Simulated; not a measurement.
# BAs: symmetry broken, then relaxed and further scans

The task, for BAs: break the symmetry and see whether a relaxation comes back.

Computed with an electronic-structure code (DFT r2SCAN, scalar-relativistic, plane waves, PAW, unless a step's input says otherwise).

2 further runs of the same task are left out: 2 set aside as unsound or not needed.

## (1) The starting structure

It takes space group F-43m (No. 216, cubic). Conventional cell: a = 4.784 Å, b = 4.784 Å, c = 4.784 Å, α = 90.00°, β = 90.00°, γ = 90.00°. B (site symmetry -43m) is surrounded by 4 As at 2.07 Å. Around As (site symmetry -43m) lie 4 B at 2.07 Å.

As a file:

```
CELL_PARAMETERS angstrom
0.00000 2.39192 2.39192
2.39192 0.00000 2.39192
2.39192 2.39192 0.00000
ATOMIC_POSITIONS crystal
B 0.00000 0.00000 0.00000
As 0.75000 0.75000 0.75000
```

This cell was relaxed beforehand with the same method: volume 13.68 Å³/atom, gap on the mesh 1.37 eV.

## (2) Zero of the scan

input.yaml reads:

```yaml
crystal:
  lattice:
    - [0.0, 2.3919171969, 2.3919171969]
    - [2.3919171969, 0.0, 2.3919171969]
    - [2.3919171969, 2.3919171969, 0.0]
  atoms:
    - { symbol: B, position: [0.0, 0.0, 0.0] }
    - { symbol: As, position: [0.75, 0.75, 0.75] }
basis:
  ecutwfc: 500
kpoints:
  mp_grid: { grid: [10, 10, 10] }
hamiltonian:
  xc: r2scan
scf:
  occupations: { method: gaussian, width: 0.05 }
output:
  forces: true
  stress: true
  eigenvalues: true
```

The run is started by

```console
> dft run input.yaml --threads 1 --pin off --max-ram 2560MiB --backend cpu --events-out ev --progress --plain --runs-dir out
```

Output:

```text
Warning: RAYON_NUM_THREADS=1 ignored (pool sized by the plan → 1); use --threads N
Engine: dft, x86_64-unknown-linux-gnu
Pseudopotentials: kind: paw
Pseudopotential: B, paw, valence charge 3, recommended cutoff 500 eV (meta_gga), B.paw
Pseudopotential: As, paw, valence charge 15, recommended cutoff 500 eV (meta_gga), As.paw
Functional definition: r2SCAN
  parameter k0 = 0.174
  parameter k1 = 0.065
  parameter a1 = 4.9479
  exchange = r2scan_x(k0 = k0, k1 = k1, a1 = a1)
  correlation = r2scan_c
Crystal: 2 atoms, lattice volume = 27.370 Å³
Basis set: ecut = 500 eV, 725 PW (Γ), exchange–correlation on 100×100×100 points (64 copies of the dense FFT grid, shifted against one another)
Bands: 13, of which v1, the nominal top of the filled ones, is band 9 counted from 1 (8 counted from 0)
Symmetry: 24 space group operations
Space group: F-43m (ITA 216), of the structure as read, at distance tolerance 3.0e-5 Å
k-points: 47 of 1000 (time reversal used)
Non-local potential: B, projectors of the file, l = 0: 2, l = 1: 2, l = 2: 1
Non-local potential: As, projectors of the file, l = 0: 2, l = 1: 2, l = 2: 3, l = 3: 1
PAW form: soft (Blöchl's): semilocal exchange-correlation on the pseudo side does not see the compensation charge
PAW frozen core: B, regenerated for the run's functional (the file was generated under x = pbe(κ = 0.804, μ = 0.2195149727645171), c = pbe(β = 0.06672455060314922))
PAW frozen core: As, regenerated for the run's functional (the file was generated under x = pbe(κ = 0.804, μ = 0.2195149727645171), c = pbe(β = 0.06672455060314922))
PAW one-centre angular grid: B, 302 points (default); XC on 160 Gauss nodes
PAW one-centre angular grid: As, 590 points (default); XC on 160 Gauss nodes
Initial density: superposition of atomic densities (neutral atoms: chi_scale 0, normalization atom), corrected by the library's trained network
Initial wavefunctions: pseudopotential atomic-orbital guess
Functional: x = r2scan, c = r2scan; τ floored in thin density (d = 2e-4 eV/Å³)
SCF iter   1: F=—  HF=-5021.317450 eV  |F-HF|=—  |Δ(HF+E_count)|=         —  Δρ=5.88e-3  dr2=1.05e-2  dr2_τ=9.42e-2  ethr=1.77e-3  ⟨swp⟩=5.7  Hψ=3550  notcnv=0
preconditioner: auto → none  [insulator: Δε(μ)=1.343 eV  Ē_g=13.158 eV  σ=0.050 eV  W_gap=1.00  n_scr=8 (ndim 8)  ℏωp=20.1 eV  f_vac=0.001  D(μ)=0.00/eV (n_scr^D=0)  ε∞_Penn≈3.3]
SCF iter   2: F=—  HF=-5021.341558 eV  |F-HF|=—  |Δ(HF+E_count)|=   2.41e-2  Δρ=2.42e-3  dr2=8.52e-4  dr2_τ=1.14e-4  ethr=5.84e-5  ⟨swp⟩=2.0  Hψ=1598  notcnv=0
SCF iter   3: F=—  HF=-5021.341638 eV  |F-HF|=—  |Δ(HF+E_count)|=   7.94e-5  Δρ=1.30e-3  dr2=2.07e-4  dr2_τ=3.14e-6  ethr=4.73e-6  ⟨swp⟩=2.0  Hψ=1032  notcnv=0
SCF iter   4: F=—  HF=-5021.341700 eV  |F-HF|=—  |Δ(HF+E_count)|=   6.20e-5  Δρ=1.37e-4  dr2=2.49e-6  dr2_τ=1.13e-7  ethr=1.15e-6  ⟨swp⟩=1.0  Hψ=611  notcnv=0
SCF iter   5: F=—  HF=-5021.341700 eV  |F-HF|=—  |Δ(HF+E_count)|=   7.46e-7  Δρ=2.00e-5  dr2=4.85e-8  dr2_τ=2.03e-9  ethr=1.38e-8  ⟨swp⟩=2.1  Hψ=741  notcnv=0
SCF iter   6: F=-5021.341700 eV  HF=-5021.341700 eV  |F-HF|=3.27e-10  |Δ(HF+E_count)|=   4.55e-9  Δρ=7.28e-6  dr2=1.05e-8  dr2_τ=3.29e-10  ethr=2.69e-10  ⟨swp⟩=2.2  Hψ=2106  notcnv=0
SCF 1 converged in 6 iterations: F = -5021.341700 eV  dr2 = 1.05e-8
SCF converged after 6 iterations
Free energy (F): -5021.341700 eV
Harris-Foulkes:  -5021.341700 eV  (|F-HF|=3.27e-10)
Internal energy: -5021.341700 eV  (E = F + TS)
E sigma→0 (E₀):  -5021.341700 eV
Fermi energy:    11.655770 eV
--- Per-component energies (eV) ---
  E_band       = -223.681581
  E_kinetic    = 151.409951
  E_local      = -1698.097413  (includes V_loc(G=0)·N_el)
  E_nonlocal   = -657.627540
  E_hartree    = 942.520020
  E_xc         = -105.604808
  E_vxc        = -125.550942  (∫ρ·V_xc dr)
  E_paw        = -1929.156574  (= ΣΔE_a)
  E_vpaw       = 214.895269  (= ΣTr[D̂ρ^β])
  E_aug_tail   = -0.000007  (compensation charges beyond the density's cutoff)
  E_vtau       = 6.247438  (kinetic-family band-sum trace: ∫τ·v_τ [+ j·A + Jᵃ·Aᵃ] dr)
  E_ewald      = -1723.309480
  E_core_change = -1.475850  (= ΣΔE_core)
  E_smearing   = -0.000000  (= −TS)
  E_closure    = -0.000000  (closes the sum)
  Σ components = -5021.341700   (vs F -5021.341700, Δ=0.00e0)
--- Forces (eV/Å), atoms counted from 1 ---
  atom   1  B     -0.00000000     0.00000000    -0.00000000
  atom   2  As    -0.00000000     0.00000000     0.00000000
  max |Σ_I F_I| component: 5.28e-16 eV/Å
--- Stress (GPa, compression-positive) ---
        0.001250       0.000000      -0.000000
       -0.000000       0.001250       0.000000
       -0.000000       0.000000       0.001250
  P = ⅓ Tr σ = 0.0012 GPa (0.012 kbar)
--- Band table (eV; the first three rows and the last of 47) ---
  k-point 0: bands = ["-25.6435", "-25.6435", "-25.6435", "-25.6150", "-25.6150", "-5.1547", "10.9690", "10.9690", "10.9690", "14.4058", "14.4058", "14.4058", "16.0309"]
  k-point 1: bands = ["-25.6432", "-25.6427", "-25.6427", "-25.6149", "-25.6149", "-4.9826", "9.4991", "10.6483", "10.6483", "14.6308", "14.8295", "14.8295", "16.9237"]
  k-point 2: bands = ["-25.6423", "-25.6406", "-25.6406", "-25.6147", "-25.6147", "-4.4750", "7.0209", "10.0386", "10.0386", "14.4416", "15.5957", "15.5957", "18.6808"]
  k-point 46: bands = ["-25.6420", "-25.6334", "-25.6261", "-25.6185", "-25.6111", "-0.5672", "2.3292", "5.3874", "5.6489", "15.8539", "16.2208", "19.2343", "19.4135"]
```

It took 8.5 s on 1 thread of Intel Xeon at 2.50GHz (Skylake/Cascade Lake), shared host; peak memory 0.39 GiB.

The reference gives a free energy of -5021.3417 eV, pressure 0.00 GPa, largest force 0.000 eV/Å and gap on the mesh 1.37 eV.

## (3) Breaking the symmetry

All atoms moved at random, sigma 0.15 Å a component, cell strained at random, sigma 0.06. Displacements in the unstrained cell, with the mean shift removed:

```
atom  ux (Å)  uy (Å)  uz (Å)
  B1  -0.108   0.017  -0.009
 As2   0.108  -0.017   0.009
```

Strain (xx, yy, zz, yz, xz, xy; engineering shear): (0.0298, -0.1854, 0.1580, 0.1537, -0.0170, -0.0424).

## (4) The disturbed cell, one point

input.yaml reads:

```yaml
crystal:
  lattice:
    - [-0.0710375511, 2.1323548603, 2.9537896736]
    - [2.4428686411, 0.133113363, 2.7496387595]
    - [2.4124290664, 1.8977643715, 0.1635529377]
  atoms:
    - { symbol: B, position: [0.024232483, -0.0278468493, -0.0173160032] }
    - { symbol: As, position: [0.725767517, 0.7778468493, 0.7673160032] }
basis:
  ecutwfc: 500
kpoints:
  mp_grid: { grid: [10, 10, 10] }
hamiltonian:
  xc: r2scan
scf:
  occupations: { method: gaussian, width: 0.05 }
output:
  forces: true
  stress: true
  eigenvalues: true
```

The run is started by

```console
> dft run input.yaml --threads 1 --pin off --max-ram 2560MiB --backend cpu --events-out ev --progress --plain --runs-dir out
```

Output, cut to the lines that bear on the results:

```text
Warning: RAYON_NUM_THREADS=1 ignored (pool sized by the plan → 1); use --threads N
[...]
[... 4 set-up lines as earlier in the session ...]
[...]
Crystal: 2 atoms, lattice volume = 26.407 Å³
Basis set: ecut = 500 eV, 675 PW (Γ), exchange–correlation on 108×108×96 points (64 copies of the dense FFT grid, shifted against one another)
Bands: 13, of which v1, the nominal top of the filled ones, is band 9 counted from 1 (8 counted from 0)
Symmetry: 1 space group operations
Space group: P1 (ITA 1), of the structure as read, at distance tolerance 3.0e-5 Å
k-points: 504 of 1000 (time reversal used)
[...]
SCF iter   1: F=—  HF=-5019.830904 eV  |F-HF|=—  |Δ(HF+E_count)|=         —  Δρ=6.69e-3  dr2=1.27e-2  dr2_τ=7.78e-2  ethr=1.77e-3  ⟨swp⟩=5.3  Hψ=37113  notcnv=0
[...]
SCF iter   6: F=-5019.858980 eV  HF=-5019.858980 eV  |F-HF|=2.05e-8  |Δ(HF+E_count)|=   2.57e-7  Δρ=1.51e-5  dr2=3.92e-8  dr2_τ=1.78e-9  ethr=5.56e-10  ⟨swp⟩=5.8  Hψ=31094  notcnv=0
[...]
SCF converged after 6 iterations
Free energy (F): -5019.858980 eV
[...]
E sigma→0 (E₀):  -5019.858688 eV
Entropy (-TS):   -0.000585 eV (-0.293 meV/atom)
Fermi energy:    11.782545 eV
[...]
--- Forces (eV/Å), atoms counted from 1 ---
  atom   1  B      1.86219873    -0.17254632     0.26895479
  atom   2  As    -1.86221127     0.17254957    -0.26895645
[...]
--- Stress (GPa, compression-positive) ---
       11.277313       9.434166      -0.564715
        9.434165      25.428136     -17.815342
       -0.564713     -17.815342     -25.779846
  P = ⅓ Tr σ = 3.6419 GPa (36.419 kbar)
--- Band table (eV; the first three rows and the last of 504) ---
  k-point 0: bands = ["-25.1448", "-25.1286", "-25.1125", "-25.1028", "-25.0946", "-4.7824", "9.4363", "11.7486", "13.5692", "13.7996", "15.0173", "16.7641", "17.7874"]
[...]
```

It took 74 s on 1 thread of Intel Xeon at 2.50GHz (Skylake/Cascade Lake), shared host; peak memory 0.62 GiB.

## (5) Relaxing from there

input.yaml: that of step 4 with these lines changed.

```diff
@@ -20 +20,10 @@
   eigenvalues: true
+  write_density: true
+  write_potential: true
+  elf: true
+  volumetric_format: npy
+relax:
+  adjacent_minimum: "off"
+  f_tol: 0.01
+  max_steps: 80
+  cell: { stress_tol: 0.1 }
```

The run is started by

```console
> dft run input.yaml --threads 1 --pin off --max-ram 2560MiB --backend cpu --events-out ev --progress --plain --runs-dir out
```

Output:

```text
Warning: RAYON_NUM_THREADS=1 ignored (pool sized by the plan → 1); use --threads N
[... 10 set-up lines as earlier in the session ...]
Crystal: 2 atoms, lattice volume = 26.407 Å³
Basis set: ecut = 500 eV, 675 PW (Γ), exchange–correlation on 108×108×96 points (64 copies of the dense FFT grid, shifted against one another)
Bands: 13, of which v1, the nominal top of the filled ones, is band 9 counted from 1 (8 counted from 0)
[... 2 set-up lines as earlier in the session ...]
k-points: 504 of 1000 (time reversal used)
[... 10 set-up lines as earlier in the session ...]
SCF iter   1: F=—  HF=-5019.830904 eV  |F-HF|=—  |Δ(HF+E_count)|=         —  Δρ=6.69e-3  dr2=1.27e-2  dr2_τ=7.78e-2  ethr=1.77e-3  ⟨swp⟩=5.3  Hψ=37113  notcnv=0
preconditioner: auto → Kerker (q_TF=auto, 2.559 Å⁻¹)  [metal: Δε(μ)=0.033 eV  Ē_g=12.713 eV  σ=0.050 eV  W_gap=0.35  n_scr=12 (ndim 8)  ℏωp=20.4 eV  f_vac=0.000  D(μ)=0.46/eV (n_scr^D=0)]
SCF iter   2: F=—  HF=-5019.859237 eV  |F-HF|=—  |Δ(HF+E_count)|=   2.83e-2  Δρ=4.22e-3  dr2=4.48e-3  dr2_τ=5.40e-5  ethr=7.07e-5  ⟨swp⟩=2.0  Hψ=17118  notcnv=0  defer=18
preconditioner: auto → none  [insulator: Δε(μ)=0.053 eV  Ē_g=12.687 eV  σ=0.050 eV  W_gap=0.54  n_scr=12 (ndim 8)  ℏωp=20.4 eV  f_vac=0.000  D(μ)=0.46/eV (n_scr^D=0)  ε∞_Penn≈3.6]
SCF iter   3: F=—  HF=-5019.858918 eV  |F-HF|=—  |Δ(HF+E_count)|=   3.19e-4  Δρ=1.19e-3  dr2=2.89e-4  dr2_τ=5.33e-6  ethr=2.49e-5  ⟨swp⟩=2.7  Hψ=10084  notcnv=0  defer=18
SCF iter   4: F=—  HF=-5019.858976 eV  |F-HF|=—  |Δ(HF+E_count)|=   5.80e-5  Δρ=1.99e-4  dr2=7.74e-6  dr2_τ=3.91e-7  ethr=1.61e-6  ⟨swp⟩=2.0  Hψ=8278  notcnv=0  defer=18
SCF iter   5: F=—  HF=-5019.858980 eV  |F-HF|=—  |Δ(HF+E_count)|=   3.70e-6  Δρ=5.88e-5  dr2=6.47e-7  dr2_τ=4.64e-8  ethr=4.30e-8  ⟨swp⟩=2.0  Hψ=8520  notcnv=0  defer=18
SCF iter   6: F=-5019.858980 eV  HF=-5019.858980 eV  |F-HF|=2.05e-8  |Δ(HF+E_count)|=   2.57e-7  Δρ=1.51e-5  dr2=3.92e-8  dr2_τ=1.78e-9  ethr=5.56e-10  ⟨swp⟩=9.3  Hψ=48803  notcnv=0
SCF 1 converged in 6 iterations: F = -5019.858980 eV  dr2 = 3.92e-8
  Residual-converged pass: ⟨swp⟩=1.0  Hψ=8570  notcnv=0  max |occ|·‖R‖ = 7.0e-9 eV (tolerance 1.0e-8 eV)  dr2=3.92e-8  dr2_τ=1.78e-9  dr2_onsite=8.80e-9  max |Δocc| = 2.6e-10
relax step   1: F+E_penalty+E_count = -5019.85898037 eV  Δ(F+E_penalty+E_count) = +0.000e0 eV  max|allowed force component| = 1.862e0 eV/Å  Δτ_max = 0.0000 Å  P = +3.642 GPa  Ω = 26.407 Å³  (6 SCF iters, dr2 threshold 1.00e-7 eV, accepted)
Crystal: 2 atoms, lattice volume = 26.999 Å³
Basis set: ecut = 500 eV, 685 PW (Γ), exchange–correlation on 108×108×96 points (64 copies of the dense FFT grid, shifted against one another)
Initial density: handed on by an earlier stage of this run
Initial wavefunctions: those handed on with the density
iter 1 solved again at ethr=3.43e-5 eV; its pass at ethr=3.10e-3 eV (dr2=6.18e-3 eV) is discarded
SCF iter   1: F=—  HF=-5020.464049 eV  |F-HF|=—  |Δ(HF+E_count)|=         —  Δρ=6.19e-3  dr2=6.18e-3  dr2_τ=1.05e-2  ethr=3.43e-5  ⟨swp⟩=1.1  Hψ=46935  notcnv=0
preconditioner: auto → Kerker (q_TF=auto, 2.550 Å⁻¹)  [metal: Δε(μ)=0.049 eV  Ē_g=12.788 eV  σ=0.050 eV  W_gap=0.49  n_scr=12 (ndim 8)  ℏωp=20.2 eV  f_vac=0.000  D(μ)=0.20/eV (n_scr^D=0)]
SCF iter   2: F=—  HF=-5020.485594 eV  |F-HF|=—  |Δ(HF+E_count)|=   2.15e-2  Δρ=3.81e-3  dr2=2.22e-3  dr2_τ=2.57e-5  ethr=3.43e-5  ⟨swp⟩=2.0  Hψ=10584  notcnv=0
preconditioner: auto → none  [insulator: Δε(μ)=0.053 eV  Ē_g=12.799 eV  σ=0.050 eV  W_gap=0.51  n_scr=12 (ndim 8)  ℏωp=20.2 eV  f_vac=0.000  D(μ)=0.18/eV (n_scr^D=0)  ε∞_Penn≈3.5]
SCF iter   3: F=—  HF=-5020.486694 eV  |F-HF|=—  |Δ(HF+E_count)|=   1.10e-3  Δρ=1.45e-3  dr2=8.37e-4  dr2_τ=2.53e-5  ethr=1.23e-5  ⟨swp⟩=2.0  Hψ=10193  notcnv=0
SCF iter   4: F=—  HF=-5020.486473 eV  |F-HF|=—  |Δ(HF+E_count)|=   2.21e-4  Δρ=4.85e-4  dr2=7.69e-5  dr2_τ=7.62e-7  ethr=4.65e-6  ⟨swp⟩=2.4  Hψ=8144  notcnv=0
SCF iter   5: F=—  HF=-5020.486467 eV  |F-HF|=—  |Δ(HF+E_count)|=   6.79e-6  Δρ=2.60e-4  dr2=2.04e-5  dr2_τ=2.25e-7  ethr=4.27e-7  ⟨swp⟩=2.0  Hψ=11065  notcnv=0
SCF iter   6: F=—  HF=-5020.486467 eV  |F-HF|=—  |Δ(HF+E_count)|=   5.13e-7  Δρ=3.42e-5  dr2=2.92e-7  dr2_τ=7.20e-9  ethr=1.13e-7  ⟨swp⟩=2.9  Hψ=10752  notcnv=0
SCF iter   7: F=-5020.486467 eV  HF=-5020.486467 eV  |F-HF|=6.52e-9  |Δ(HF+E_count)|=   2.67e-7  Δρ=7.42e-6  dr2=1.38e-8  dr2_τ=4.69e-10  ethr=1.11e-9  ⟨swp⟩=9.0  Hψ=52384  notcnv=0
SCF 2 converged in 7 iterations: F = -5020.486467 eV  dr2 = 1.38e-8
relax step   2: F+E_penalty+E_count = -5020.48646677 eV  Δ(F+E_penalty+E_count) = -6.275e-1 eV  max|allowed force component| = 1.002e0 eV/Å  Δτ_max = 0.0555 Å  P = +0.638 GPa  Ω = 26.999 Å³  energy of the carried Pulay correction = -8.201e-5 eV  (7 SCF iters, dr2 threshold 2.00e-7 eV, accepted)
Crystal: 2 atoms, lattice volume = 26.730 Å³
Basis set: ecut = 500 eV, 673 PW (Γ), exchange–correlation on 108×108×96 points (64 copies of the dense FFT grid, shifted against one another)
iter 1 solved again at ethr=8.33e-5 eV; its pass at ethr=3.10e-3 eV (dr2=1.50e-2 eV) is discarded
SCF iter   1: F=—  HF=-5020.894218 eV  |F-HF|=—  |Δ(HF+E_count)|=         —  Δρ=7.88e-3  dr2=1.51e-2  dr2_τ=9.33e-3  ethr=8.33e-5  ⟨swp⟩=1.1  Hψ=48002  notcnv=0
preconditioner: auto → Kerker (q_TF=auto, 2.554 Å⁻¹)  [metal: Δε(μ)=0.014 eV  Ē_g=13.101 eV  σ=0.050 eV  W_gap=0.15  n_scr=12 (ndim 8)  ℏωp=20.3 eV  f_vac=0.000  D(μ)=0.33/eV (n_scr^D=0)]
SCF iter   2: F=—  HF=-5020.902795 eV  |F-HF|=—  |Δ(HF+E_count)|=   8.58e-3  Δρ=4.60e-3  dr2=4.77e-3  dr2_τ=3.84e-5  ethr=8.33e-5  ⟨swp⟩=2.4  Hψ=10014  notcnv=0
SCF iter   3: F=—  HF=-5020.903106 eV  |F-HF|=—  |Δ(HF+E_count)|=   3.11e-4  Δρ=9.39e-4  dr2=2.86e-4  dr2_τ=5.93e-6  ethr=2.65e-5  ⟨swp⟩=2.0  Hψ=9682  notcnv=0
SCF iter   4: F=—  HF=-5020.903135 eV  |F-HF|=—  |Δ(HF+E_count)|=   2.91e-5  Δρ=2.58e-4  dr2=1.94e-5  dr2_τ=3.06e-7  ethr=1.59e-6  ⟨swp⟩=2.0  Hψ=8000  notcnv=0
SCF iter   5: F=—  HF=-5020.903142 eV  |F-HF|=—  |Δ(HF+E_count)|=   6.28e-6  Δρ=5.72e-5  dr2=8.95e-7  dr2_τ=1.24e-8  ethr=1.08e-7  ⟨swp⟩=2.0  Hψ=10893  notcnv=0
SCF iter   6: F=—  HF=-5020.903141 eV  |F-HF|=—  |Δ(HF+E_count)|=   3.41e-7  Δρ=2.19e-5  dr2=1.03e-7  dr2_τ=6.18e-9  ethr=1.11e-9  ⟨swp⟩=10.5  Hψ=60696  notcnv=0
SCF iter   7: F=-5020.903141 eV  HF=-5020.903141 eV  |F-HF|=6.55e-9  |Δ(HF+E_count)|=   3.20e-8  Δρ=7.45e-6  dr2=1.30e-8  dr2_τ=2.20e-10  ethr=5.73e-10  ⟨swp⟩=9.2  Hψ=48228  notcnv=0
SCF 3 converged in 7 iterations: F = -5020.903141 eV  dr2 = 1.30e-8
relax step   3: F+E_penalty+E_count = -5020.90314135 eV  Δ(F+E_penalty+E_count) = -4.167e-1 eV  max|allowed force component| = 1.825e-2 eV/Å  Δτ_max = 0.0474 Å  P = +2.862 GPa  Ω = 26.730 Å³  energy of the carried Pulay correction = -4.501e-5 eV  (7 SCF iters, dr2 threshold 2.00e-7 eV, accepted)
[... 11 lines left out ...]
relax step   4: F+E_penalty+E_count = -5021.12424832 eV  Δ(F+E_penalty+E_count) = -2.211e-1 eV  max|allowed force component| = 1.486e-2 eV/Å  Δτ_max = 0.0041 Å  P = +2.437 GPa  Ω = 26.886 Å³  energy of the carried Pulay correction = -6.650e-5 eV  (5 SCF iters, dr2 threshold 2.00e-7 eV, accepted)
[... 11 lines left out ...]
relax step   5: F+E_penalty+E_count = -5021.27245481 eV  Δ(F+E_penalty+E_count) = -1.482e-1 eV  max|allowed force component| = 1.276e-2 eV/Å  Δτ_max = 0.0029 Å  P = +2.400 GPa  Ω = 26.909 Å³  energy of the carried Pulay correction = -6.969e-5 eV  (5 SCF iters, dr2 threshold 2.00e-7 eV, accepted)
[... 11 lines left out ...]
relax step   6: F+E_penalty+E_count = -5021.33431909 eV  Δ(F+E_penalty+E_count) = -6.186e-2 eV  max|allowed force component| = 1.347e-3 eV/Å  Δτ_max = 0.0031 Å  P = +0.934 GPa  Ω = 27.160 Å³  energy of the carried Pulay correction = -1.040e-4 eV  (5 SCF iters, dr2 threshold 2.00e-7 eV, accepted)
[... 9 lines left out ...]
relax step   7: F+E_penalty+E_count = -5021.33663970 eV  Δ(F+E_penalty+E_count) = -2.321e-3 eV  max|allowed force component| = 2.737e-4 eV/Å  Δτ_max = 0.0007 Å  P = +0.169 GPa  Ω = 27.297 Å³  energy of the carried Pulay correction = -1.227e-4 eV  (4 SCF iters, dr2 threshold 2.00e-7 eV, accepted)
Crystal: 2 atoms, lattice volume = 27.328 Å³
Basis set: ecut = 500 eV, 711 PW (Γ), exchange–correlation on 108×108×96 points (64 copies of the dense FFT grid, shifted against one another)
iter 1 solved again at ethr=5.17e-8 eV; its pass at ethr=3.10e-3 eV (dr2=9.31e-6 eV) is discarded
SCF iter   1: F=—  HF=-5021.336649 eV  |F-HF|=—  |Δ(HF+E_count)|=         —  Δρ=1.52e-4  dr2=8.84e-6  dr2_τ=2.37e-6  ethr=5.17e-8  ⟨swp⟩=2.0  Hψ=45624  notcnv=0
preconditioner: auto → none  [insulator: Δε(μ)=1.332 eV  Ē_g=13.141 eV  σ=0.050 eV  W_gap=1.00  n_scr=8 (ndim 8)  ℏωp=20.1 eV  f_vac=0.002  D(μ)=0.00/eV (n_scr^D=0)  ε∞_Penn≈3.3]
SCF iter   2: F=—  HF=-5021.336653 eV  |F-HF|=—  |Δ(HF+E_count)|=   3.88e-6  Δρ=4.36e-5  dr2=5.42e-7  dr2_τ=3.95e-8  ethr=4.91e-8  ⟨swp⟩=2.0  Hψ=8068  notcnv=0
SCF iter   3: F=-5021.336653 eV  HF=-5021.336653 eV  |F-HF|=1.41e-8  |Δ(HF+E_count)|=   8.89e-8  Δρ=1.70e-5  dr2=5.92e-8  dr2_τ=2.98e-9  ethr=5.81e-10  ⟨swp⟩=10.6  Hψ=53104  notcnv=0
SCF 8 converged in 3 iterations: F = -5021.336653 eV  dr2 = 5.92e-8
relax step   8: F+E_penalty+E_count = -5021.33665342 eV  Δ(F+E_penalty+E_count) = -1.372e-5 eV  max|allowed force component| = 2.691e-5 eV/Å  Δτ_max = 0.0000 Å  P = +0.007 GPa  Ω = 27.328 Å³  energy of the carried Pulay correction = -1.268e-4 eV  (3 SCF iters, dr2 threshold 1.05e-7 eV, accepted)
Basis set: ecut = 500 eV, 711 PW (Γ), exchange–correlation on 100×100×100 points (64 copies of the dense FFT grid, shifted against one another)
Initial wavefunctions: pseudopotential atomic-orbital guess (no wavefunctions were taken with the density)
iter 1 solved again at ethr=5.12e-8 eV; its pass at ethr=3.10e-3 eV (dr2=9.22e-6 eV) is discarded
SCF iter   1: F=—  HF=-5021.341510 eV  |F-HF|=—  |Δ(HF+E_count)|=         —  Δρ=4.14e-4  dr2=5.35e-6  dr2_τ=1.64e-5  ethr=5.12e-8  ⟨swp⟩=2.8  Hψ=53108  notcnv=0
preconditioner: auto → none  [insulator: Δε(μ)=1.335 eV  Ē_g=13.141 eV  σ=0.050 eV  W_gap=1.00  n_scr=8 (ndim 8)  ℏωp=20.1 eV  f_vac=0.001  D(μ)=0.00/eV (n_scr^D=0)  ε∞_Penn≈3.3]
SCF iter   2: F=—  HF=-5021.341571 eV  |F-HF|=—  |Δ(HF+E_count)|=   6.13e-5  Δρ=2.17e-4  dr2=1.45e-6  dr2_τ=6.94e-7  ethr=2.97e-8  ⟨swp⟩=2.0  Hψ=8568  notcnv=0
SCF iter   3: F=—  HF=-5021.341591 eV  |F-HF|=—  |Δ(HF+E_count)|=   2.02e-5  Δρ=1.61e-5  dr2=4.03e-8  dr2_τ=3.64e-9  ethr=8.05e-9  ⟨swp⟩=2.0  Hψ=8568  notcnv=0
SCF iter   4: F=—  HF=-5021.341591 eV  |F-HF|=—  |Δ(HF+E_count)|=   5.12e-8  Δρ=5.31e-6  dr2=3.58e-9  dr2_τ=2.34e-10  ethr=2.24e-10  ⟨swp⟩=2.0  Hψ=8568  notcnv=0
SCF iter   5: F=—  HF=-5021.341591 eV  |F-HF|=—  |Δ(HF+E_count)|=   4.05e-9  Δρ=1.36e-6  dr2=3.04e-10  dr2_τ=1.15e-11  ethr=1.99e-11  ⟨swp⟩=2.0  Hψ=11088  notcnv=0
```

Wall time 15 min (1 thread of Intel Xeon at 2.50GHz (Skylake/Cascade Lake), shared host).

It was stopped at the time limit.

## (6) The disturbance

All atoms moved at random, sigma 0.02 Å a component. Displacements in the unstrained cell, with the mean shift removed:

```
atom  ux (Å)  uy (Å)  uz (Å)
  B1   0.018   0.010   0.025
 As2  -0.018  -0.010  -0.025
```

(Part 1 of 2 ends here.)
